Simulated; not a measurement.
# Hf(111) (Fm-3m bulk, slab 10 Å thick): relaxation and tunnelling images, part 2 of 2

Aim: relax Hf(111) (Fm-3m bulk, slab 10 Å thick), then simulate its STM images at several biases.

DFT PBE, scalar-relativistic, plane waves, PAW. The steps go on from the part before.

**4. Simulated images**

Simulated STM (Tersoff–Hamann, s-wave tip, no tip–sample forces).

Images at several biases, each described by its contrast.

| bias | set point (e/Å³) | corrugation | brightest over |
| --- | --- | --- | --- |
| −2.00 V | 2.2 × 10⁻³ | 6 pm | hollow sites |
| −1.00 V | 2.0 × 10⁻³ | 5 pm | hollow sites |
| −0.50 V | 1.6 × 10⁻³ | 5 pm | hollow sites |
| −0.25 V | 7.4 × 10⁻⁴ | 6 pm | hollow sites |
| +0.25 V | 6.7 × 10⁻⁴ | 12 pm | hollow sites |
| +0.50 V | 1.1 × 10⁻³ | 15 pm | hollow sites and Hf atoms about 2.4 Å below slab's top atoms |
| +1.00 V | 1.6 × 10⁻³ | 18 pm | Hf atoms about 2.4 Å below slab's top atoms |
| +1.50 V | 2.6 × 10⁻³ | 9 pm | Hf atoms about 2.4 Å below slab's top atoms |

The slab has states at the Fermi level, though not all of them need reach the top face. Its work function (top face) is 4.42 eV.

Constant-current image at a set point of 7.4 × 10⁻⁴ e/Å³, bias −0.25 V (filled states), over one surface cell. Columns run along a, rows up along b; exposed atoms at Hf (0.33, 0.67), Hf (0.67, 0.33).

Ten even steps from ' ' (0.00 pm) to '@' (5.56 pm):
```
@@@@%%**++--::::::::--++**%%@@@@
@@%%##++==::......::==++##%%@@@@
##**++==::..    ..::==++**##%%%%
**++==::..      ..::==++**######
++--::..        ..::--++++****++
--::..          ..::--==++++++==
::::..        ..::::--========--
::::..........::::--------------
::::::::::::::::----------------
----======----------------------
++++++++++++====------------====
****##****++++==----------==++++
##%%%%####**++==--------==++**##
@@@@@@%%##**++==------==++**##%%
@@@@@@%%##++==--------==++##%%@@
@@@@@@##**++--::::::--++**##@@@@
```

The brightest spots lie over hollow sites; the darkest points are over the top Hf atoms. The corrugation is 6 pm at a mean tip height of 3.0 Å. So weak a contrast depends on the k-mesh and on the tip.

Constant-current image at a set point of 1.8 × 10⁻³ e/Å³, bias +0.25 V (empty states), over one surface cell. Columns run along a, rows up along b; exposed atoms at Hf (0.33, 0.67), Hf (0.67, 0.33).

Ten even steps from ' ' (0.00 pm) to '@' (19.98 pm):
```
@@@@%%##**++========++**##%%@@@@
@@%%##**++==--::--==++**##%%@@@@
%%##**++--::....::--++**##%%@@@@
##**++--::      ::--++**##%%%%%%
**++==::        ::==++**##%%%%##
++==--..      ..--==++##########
++==::..    ..::==++**########**
++==--::::::--==++****######****
++====----====++****########****
++++++++++++++****##########****
************####################
################################
%%%%%%%%%%%%################%%%%
@@@@@@@@%%%%####******####%%%%@@
@@@@@@@@%%####********####%%@@@@
@@@@@@%%##**++++++++++**##%%@@@@
```

The brightest spots lie over hollow sites; the darkest points are over the top Hf atoms. The corrugation is 20 pm at a mean tip height of 2.5 Å.

**5. More from the same densities**

Decay of the current with height.

Near 4 Å the plane average falls as exp(−2.05 z/Å), a factor of 7.8 per ångström, which gives an apparent barrier of 4.0 eV (0.952 eV Å² times the slope squared). The vacuum level lies 4.42 eV above zero bias.

Shares of each window's states by atomic plane (%), top plane first:

| window (eV) | states | 1 Hf | 2 Hf | 3 Hf | 4 Hf | 5 Hf |
| --- | --- | --- | --- | --- | --- | --- |
| -2 to -1 | 5.00 | 18 | 23 | 19 | 22 | 18 |
| -1 to -0.5 | 2.43 | 20 | 20 | 19 | 22 | 20 |
| -0.5 to -0.25 | 2.29 | 22 | 16 | 21 | 17 | 24 |
| -0.25 to +0 | 1.78 | 24 | 15 | 17 | 17 | 27 |
| +0 to +0.25 | 2.03 | 26 | 14 | 17 | 15 | 28 |
| +0.25 to +0.5 | 2.03 | 24 | 16 | 17 | 17 | 26 |
| +0.5 to +1 | 3.26 | 23 | 17 | 18 | 18 | 24 |
| +1 to +1.5 | 3.13 | 24 | 22 | 14 | 19 | 21 |

**6. Results**

The summary covers parts 1 to 2.

| quantity | value |
| --- | --- |
| work function, top face | 4.42 eV |
| gap of the slab on its mesh | none (metal) |
| corrugation at −0.25 V, tip 3.0 Å up | 6 pm |
| corrugation at +0.25 V, tip 2.5 Å up | 20 pm |

**Reading.** At −0.25 V the brightest spots lie over hollow sites; the darkest points are over the top Hf atoms. At +0.25 V the brightest spots lie over hollow sites; the darkest points are over the top Hf atoms. The model has an s-wave tip and no tip-sample forces.

Of two timed runs behind this (inputs of 5 atoms), the shorter took 2.1 min of wall time and the longer 8.8 min, on one thread of Arm Neoverse V1. Among them: PBE relaxation, 2.1 min. Launch command: `dft run input.yaml --threads 1 --pin off --max-ram 2211MiB --backend cpu --events-out ev --progress --plain --runs-dir out`. The hosts were shared, and the program was a development build.
